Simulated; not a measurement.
**CH5BGaNS: single points with varied inputs**

How do the results and run time of CH5BGaNS respond when the settings are drawn wide?

Program: an electronic-structure code, Gaussian basis. Level of theory: the settings change from run to run. These are calculated values, not measurements.

### 1 The molecule

The geometry comes from an earlier relaxation with PBE0-D4 in a triple-zeta def2 set; it is a stationary point, not always the lowest conformer.

SMILES `[GaH2][NH]B1CS1`, 10 atoms, charge 0, spin multiplicity 1.

Atoms are counted from 1 here; the program's logs count them from 0.

Bond lengths: Ga1–N2 1.851 Å, Ga1–H6 1.556 Å, Ga1–H7 1.561 Å, N2–B3 1.391 Å, N2–H8 1.010 Å, B3–C4 1.531 Å, B3–S5 1.770 Å, C4–S5 1.872 Å, C4–H9 1.087 Å, C4–H10 1.087 Å. Angles: N2–Ga1–H6 116.0°, N2–Ga1–H7 115.8°, H6–Ga1–H7 128.2°, Ga1–N2–B3 124.6°, Ga1–N2–H8 118.6°, B3–N2–H8 116.8°, N2–B3–C4 146.0°, N2–B3–S5 145.3°, C4–B3–S5 68.7°, B3–C4–S5 61.7°, B3–C4–H9 121.4°, B3–C4–H10 121.4°, S5–C4–H9 113.5°, S5–C4–H10 113.5°, H9–C4–H10 113.3°, B3–S5–C4 49.6°.

### 2 wB97X/cc-pVTZ-DK

This run has atoms shaken by 0.03 Å.

Contents of in.yaml:

```yaml
crystal:
  periodic: [false, false, false]
  atoms:
    - {symbol: Ga, position_ang: [-1.864299, 0.916790, -0.139360]}
    - {symbol: N, position_ang: [-0.353583, 0.155531, -1.005892]}
    - {symbol: B, position_ang: [0.743481, -0.331384, -0.375772]}
    - {symbol: C, position_ang: [1.394047, -0.634382, 0.981062]}
    - {symbol: S, position_ang: [2.323895, -1.101072, -0.641454]}
    - {symbol: H, position_ang: [-1.802148, 0.855404, 1.388877]}
    - {symbol: H, position_ang: [-3.014261, 1.401134, -1.133374]}
    - {symbol: H, position_ang: [-0.346894, 0.197129, -2.073083]}
    - {symbol: H, position_ang: [1.855588, 0.123883, 1.554538]}
    - {symbol: H, position_ang: [1.089258, -1.530818, 1.512611]}
basis:
  gaussian: {orbitals: cc-pVTZ-DK}
hamiltonian: {xc: {name: wB97X}}
```

Command:

```bash
$ dft run in.yaml --threads 2 --pin off --events-out ev --progress --plain --max-ram 32768MiB --backend cpu
```

Output:

```text
Functional definition: wB97X
  name "wB97X"
  cite "Chai & Head-Gordon, J. Chem. Phys. 128, 084106 (2008) doi:10.1063/1.2834918"
  cite "Becke, J. Chem. Phys. 107, 8554 (1997) doi:10.1063/1.475007"
  parameter omega = 0.3/bohr
  parameter cx = 0.157706
  parameter cx1 = 0.726479
  parameter cx2 = 1.04760
  parameter cx3 = -5.70635
  parameter cx4 = 13.2794
  parameter css1 = -4.33879
  parameter css2 = 18.2308
  parameter css3 = -31.7430
  parameter css4 = 17.2901
  parameter cos1 = 2.37031
  parameter cos2 = -11.3995
  parameter cos3 = 6.58405
  parameter cos4 = -3.78132
  # The coefficients of nought are those of the uniform gas.
  exchange = spin_sum(e_x_unif_sr(omega)*poly(b97_u_x, 1 - cx, cx1, cx2, cx3, cx4)) + cx*exact_x_sr(omega)
      + exact_x_lr(omega)
  correlation = spin_sum(e_c_pw_same_spin*poly(b97_u_same, 1, css1, css2, css3, css4))
      + integral(e_c_pw_opposite_spin*poly(b97_u_opposite, 1, cos1, cos2, cos3, cos4))
1538 factors; their error is unknown
336 factors; integrals over basis functions are off by at most 8.2e-6 eV
mean field evaluation 1: about -67044.2715 eV, gradient 5.6e1 eV
mean field evaluation 2: about -67043.6195 eV, gradient 5.9e1 eV
mean field evaluation 4: about -67050.4705 eV, gradient 2.4e0 eV
mean field evaluation 8: about -67050.4859 eV, gradient 5.4e-2 eV
mean field evaluation 16: about -67050.6176 eV, gradient 2.1e-4 eV
mean field -67050.61759520 eV, -2464.0647480826 hartree, gradient 3.5e-5 eV, S^2 0.000000; 0 other end points of the search recorded, 0 dependent functions left out
reference -67050.61755501 eV, -2464.0647466057 hartree; 35, 35 occupied and 202, 202 virtual orbitals, 1538 factors
Total energy: -67050.61755501 eV, -2464.0647466057 hartree
Relativity: scalar
```

Wall time 12 s (2 threads of AMD EPYC 7R13, shared host).

### 3 B3LYP5/STO-3G

This run has high accuracy, the search for lower states set to light.

Contents of in.yaml:

```yaml
crystal:
  periodic: [false, false, false]
  atoms:
    - {symbol: Ga, position_ang: [-1.861001, 0.880046, -0.183568]}
    - {symbol: N, position_ang: [-0.375287, 0.186133, -1.043177]}
    - {symbol: B, position_ang: [0.736256, -0.343951, -0.396184]}
    - {symbol: C, position_ang: [1.388897, -0.663359, 0.951282]}
    - {symbol: S, position_ang: [2.325503, -1.093099, -0.612079]}
    - {symbol: H, position_ang: [-1.825276, 0.850515, 1.371457]}
    - {symbol: H, position_ang: [-2.991884, 1.420628, -1.113182]}
    - {symbol: H, position_ang: [-0.358082, 0.186021, -2.053065]}
    - {symbol: H, position_ang: [1.868351, 0.109378, 1.546004]}
    - {symbol: H, position_ang: [1.092523, -1.532302, 1.532492]}
basis:
  gaussian: {orbitals: STO-3G}
hamiltonian: {xc: {name: B3LYP5}}
accuracy: high
scf: {lower_state_search: light}
output: {forces: true}
```

Same command.

Output, cut to the lines that bear on the results:

```text
Functional definition: B3LYP5
  name "B3LYP5"
  cite "Stephens, Devlin, Chabalowski & Frisch, J. Phys. Chem. 98, 11623 (1994) doi:10.1021/j100096a001"
  cite "Becke, Phys. Rev. A 38, 3098 (1988) doi:10.1103/PhysRevA.38.3098"
  cite "Lee, Yang & Parr, Phys. Rev. B 37, 785 (1988) doi:10.1103/PhysRevB.37.785"
  cite "Vosko, Wilk & Nusair, Can. J. Phys. 58, 1200 (1980) doi:10.1139/p80-159"
[...]
887 factors; integrals over basis functions are off by at most 2.7e-8 eV
[...]
mean field -65715.58883751 eV, -2415.0033461524 hartree, gradient 4.2e-8 eV, S^2 0.000000; 6 other end points of the search recorded, 0 dependent functions left out
[...]
reference -65715.58887542 eV, -2415.0033475457 hartree; 35, 35 occupied and 12, 12 virtual orbitals, 887 factors
Total energy: -65715.58887542 eV, -2415.0033475457 hartree
Atom 0 at    -1.861001     0.880046    -0.183568 Å, force     1.628047    -0.760889    -0.943364 eV/Å
Atom 1 at    -0.375287     0.186133    -1.043177 Å, force    -5.021610     2.338035     3.834983 eV/Å
Atom 2 at     0.736256    -0.343951    -0.396184 Å, force     1.490856    -0.704581     0.000936 eV/Å
Atom 3 at     1.388897    -0.663359     0.951282 Å, force     0.397202    -0.184186    -0.438604 eV/Å
Atom 4 at     2.325503    -1.093099    -0.612079 Å, force    -0.897488     0.423614     0.072181 eV/Å
Atom 5 at    -1.825276     0.850515     1.371457 Å, force     0.134030    -0.037477    -3.169358 eV/Å
Atom 6 at    -2.991884     1.420628    -1.113182 Å, force     2.395762    -1.142961     1.674103 eV/Å
Atom 7 at    -0.358082     0.186021    -2.053065 Å, force    -0.029269     0.029630    -1.945675 eV/Å
Atom 8 at     1.868351     0.109378     1.546004 Å, force     0.097046     0.328302     0.459896 eV/Å
Atom 9 at     1.092523    -1.532302     1.532492 Å, force    -0.194578    -0.289487     0.454903 eV/Å
Dipole moment:    -0.027672     0.014971    -0.241896 e Å
```

Run time: 4.5 s. Hardware: 2 threads of AMD EPYC 7R13, shared host.

Largest force 6.737 eV/Å, dipole 1.17 D.

### 4 PBE-QIDH/pcseg-2

Edit in.yaml of step 3 so:

```diff
@@ -14,6 +14,3 @@
 basis:
-  gaussian: {orbitals: STO-3G}
-hamiltonian: {xc: {name: B3LYP5}}
-accuracy: high
-scf: {lower_state_search: light}
-output: {forces: true}
+  gaussian: {orbitals: pcseg-2}
+hamiltonian: {xc: {name: PBE-QIDH}}
```

Launched as before.

Output, cut to the lines that bear on the results:

```text
Functional definition: PBE-QIDH
  name "PBE-QIDH"
  cite "Brémond, Sancho-García, Pérez-Jiménez & Adamo, J. Chem. Phys. 141, 031101 (2014) doi:10.1063/1.4890314"
  cite "Perdew, Burke & Ernzerhof, Phys. Rev. Lett. 77, 3865 (1996) doi:10.1103/PhysRevLett.77.3865"
[...]
1447 factors; integrals over basis functions are off by at most 1.2e-3 eV
[...]
mean field -66465.93020665 eV, -2442.5778828688 hartree, gradient 3.8e-6 eV, S^2 0.000000; 0 other end points of the search recorded, 0 dependent functions left out
17 core orbitals not correlated: weight in the atoms' cores, before any rotation towards them, 1.000 or more for the frozen orbitals, at most 0.000 for the correlated occupied ones
reference -66465.93022443 eV, -2442.5778835220 hartree; 18, 18 occupied and 202, 202 virtual orbitals, 1447 factors
second order -24.43777918 eV of doubles, -0.00000000 eV of singles
Total energy: -66474.07615082 eV, -2442.8772407955 hartree
```

It took 9.5 s on 2 threads of AMD EPYC 7R13, shared host.

### 5 wB97X-V/cc-pVTZ-DK

Set apart from the defaults: high accuracy.

Edit in.yaml of step 4 so:

```diff
@@ -14,3 +14,5 @@
 basis:
-  gaussian: {orbitals: pcseg-2}
-hamiltonian: {xc: {name: PBE-QIDH}}
+  gaussian: {orbitals: cc-pVTZ-DK}
+hamiltonian: {xc: {name: wB97X-V}}
+accuracy: high
+output: {forces: true}
```

Same command.

Output, cut to the lines that bear on the results:

```text
Functional definition: wB97X-V
  name "wB97X-V"
  cite "Mardirossian & Head-Gordon, Phys. Chem. Chem. Phys. 16, 9904 (2014) doi:10.1039/C3CP54374A"
  cite "Becke, J. Chem. Phys. 107, 8554 (1997) doi:10.1063/1.475007"
  cite "Vydrov & Van Voorhis, J. Chem. Phys. 133, 244103 (2010) doi:10.1063/1.3521275"
[...]
      + integral(e_c_pw_opposite_spin*poly(b97_u_opposite, cos0, cos1)) + vv10(b, c)
4129 factors; integrals over basis functions are off by at most 3.6e-8 eV
556 factors; integrals over basis functions are off by at most 2.6e-9 eV
[...]
mean field -67042.84421017 eV, -2463.7790814518 hartree, gradient 7.1e-8 eV, S^2 0.000000; 0 other end points of the search recorded, 0 dependent functions left out
[...]
reference -67042.84420996 eV, -2463.7790814441 hartree; 35, 35 occupied and 202, 202 virtual orbitals, 4129 factors
Total energy: -67042.84420996 eV, -2463.7790814441 hartree
Relativity: scalar
Atom 0 at    -1.861001     0.880046    -0.183568 Å, force    -0.038888     0.017339     0.012528 eV/Å
Atom 1 at    -0.375287     0.186133    -1.043177 Å, force    -0.300842     0.142479    -0.029811 eV/Å
Atom 2 at     0.736256    -0.343951    -0.396184 Å, force    -0.009656     0.003823     0.010559 eV/Å
Atom 3 at     1.388897    -0.663359     0.951282 Å, force     0.073206    -0.035902     0.164189 eV/Å
Atom 4 at     2.325503    -1.093099    -0.612079 Å, force     0.128940    -0.060374    -0.041381 eV/Å
Atom 5 at    -1.825276     0.850515     1.371457 Å, force    -0.007639     0.005866    -0.236451 eV/Å
Atom 6 at    -2.991884     1.420628    -1.113182 Å, force     0.169736    -0.080832     0.148747 eV/Å
Atom 7 at    -0.358082     0.186021    -2.053065 Å, force     0.001439    -0.000407    -0.008744 eV/Å
Atom 8 at     1.868351     0.109378     1.546004 Å, force    -0.008774     0.002864    -0.009858 eV/Å
Atom 9 at     1.092523    -1.532302     1.532492 Å, force    -0.007522     0.005144    -0.009777 eV/Å
Dipole moment:    -0.511602     0.241597     0.006048 e Å
```

Run time: 75 s. Hardware: 2 threads of AMD EPYC 7R13, shared host; peak memory 2.2 GiB.

Largest force 0.334 eV/Å, dipole 2.72 D.

### 6 SPW92/cc-pVTZ-DK

This run has coordinates scaled by 1.05.

Contents of in.yaml:

```yaml
crystal:
  periodic: [false, false, false]
  atoms:
    - {symbol: Ga, position_ang: [-1.954051, 0.924049, -0.192747]}
    - {symbol: N, position_ang: [-0.394051, 0.195439, -1.095335]}
    - {symbol: B, position_ang: [0.773068, -0.361149, -0.415994]}
    - {symbol: C, position_ang: [1.458342, -0.696527, 0.998846]}
    - {symbol: S, position_ang: [2.441778, -1.147754, -0.642683]}
    - {symbol: H, position_ang: [-1.916540, 0.893041, 1.440030]}
    - {symbol: H, position_ang: [-3.141478, 1.491660, -1.168841]}
    - {symbol: H, position_ang: [-0.375986, 0.195323, -2.155718]}
    - {symbol: H, position_ang: [1.961769, 0.114847, 1.623304]}
    - {symbol: H, position_ang: [1.147149, -1.608917, 1.609117]}
basis:
  gaussian: {orbitals: cc-pVTZ-DK}
hamiltonian: {xc: {name: SPW92}}
output: {forces: true}
```

Same command.

Output, cut to the lines that bear on the results:

```text
Functional definition: SPW92
  name "SPW92"
  cite "Dirac, Proc. Camb. Phil. Soc. 26, 376 (1930) doi:10.1017/S0305004100016108"
  cite "Slater, Phys. Rev. 81, 385 (1951) doi:10.1103/PhysRev.81.385"
  cite "Perdew & Wang, Phys. Rev. B 45, 13244 (1992) doi:10.1103/PhysRevB.45.13244"
[...]
1496 factors; their error is unknown
[...]
mean field -66895.71506629 eV, -2458.3721851420 hartree, gradient 8.6e-6 eV, S^2 0.000000; 0 other end points of the search recorded, 0 dependent functions left out
[...]
reference -66895.71511146 eV, -2458.3721868020 hartree; 35, 35 occupied and 202, 202 virtual orbitals, 1496 factors
Total energy: -66895.71511146 eV, -2458.3721868020 hartree
Relativity: scalar
Atom 0 at    -1.954051     0.924049    -0.192747 Å, force     0.673589    -0.315949    -0.354736 eV/Å
Atom 1 at    -0.394051     0.195439    -1.095335 Å, force     0.739120    -0.354609     0.612480 eV/Å
Atom 2 at     0.773068    -0.361149    -0.415994 Å, force    -0.017065     0.004271     0.294235 eV/Å
Atom 3 at     1.458342    -0.696527     0.998846 Å, force    -0.287108     0.142847    -0.884670 eV/Å
Atom 4 at     2.441778    -1.147754    -0.642683 Å, force    -1.851195     0.867150     0.937033 eV/Å
Atom 5 at    -1.916540     0.893041     1.440030 Å, force     0.046636    -0.012445    -1.138756 eV/Å
Atom 6 at    -3.141478     1.491660    -1.168841 Å, force     0.852517    -0.406555     0.617754 eV/Å
Atom 7 at    -0.375986     0.195323    -2.155718 Å, force    -0.045012     0.009739     1.466603 eV/Å
Atom 8 at     1.961769     0.114847     1.623304 Å, force    -0.510395    -0.929105    -0.782926 eV/Å
Atom 9 at     1.147149    -1.608917     1.609117 Å, force     0.398914     0.994655    -0.767016 eV/Å
Dipole moment:    -0.512127     0.241720     0.014602 e Å
```

Run time: 3 s. Hardware: 2 threads of AMD EPYC 7R13, shared host.

Largest force 2.249 eV/Å, dipole 2.72 D.

(Part 1 of 2 ends here.)
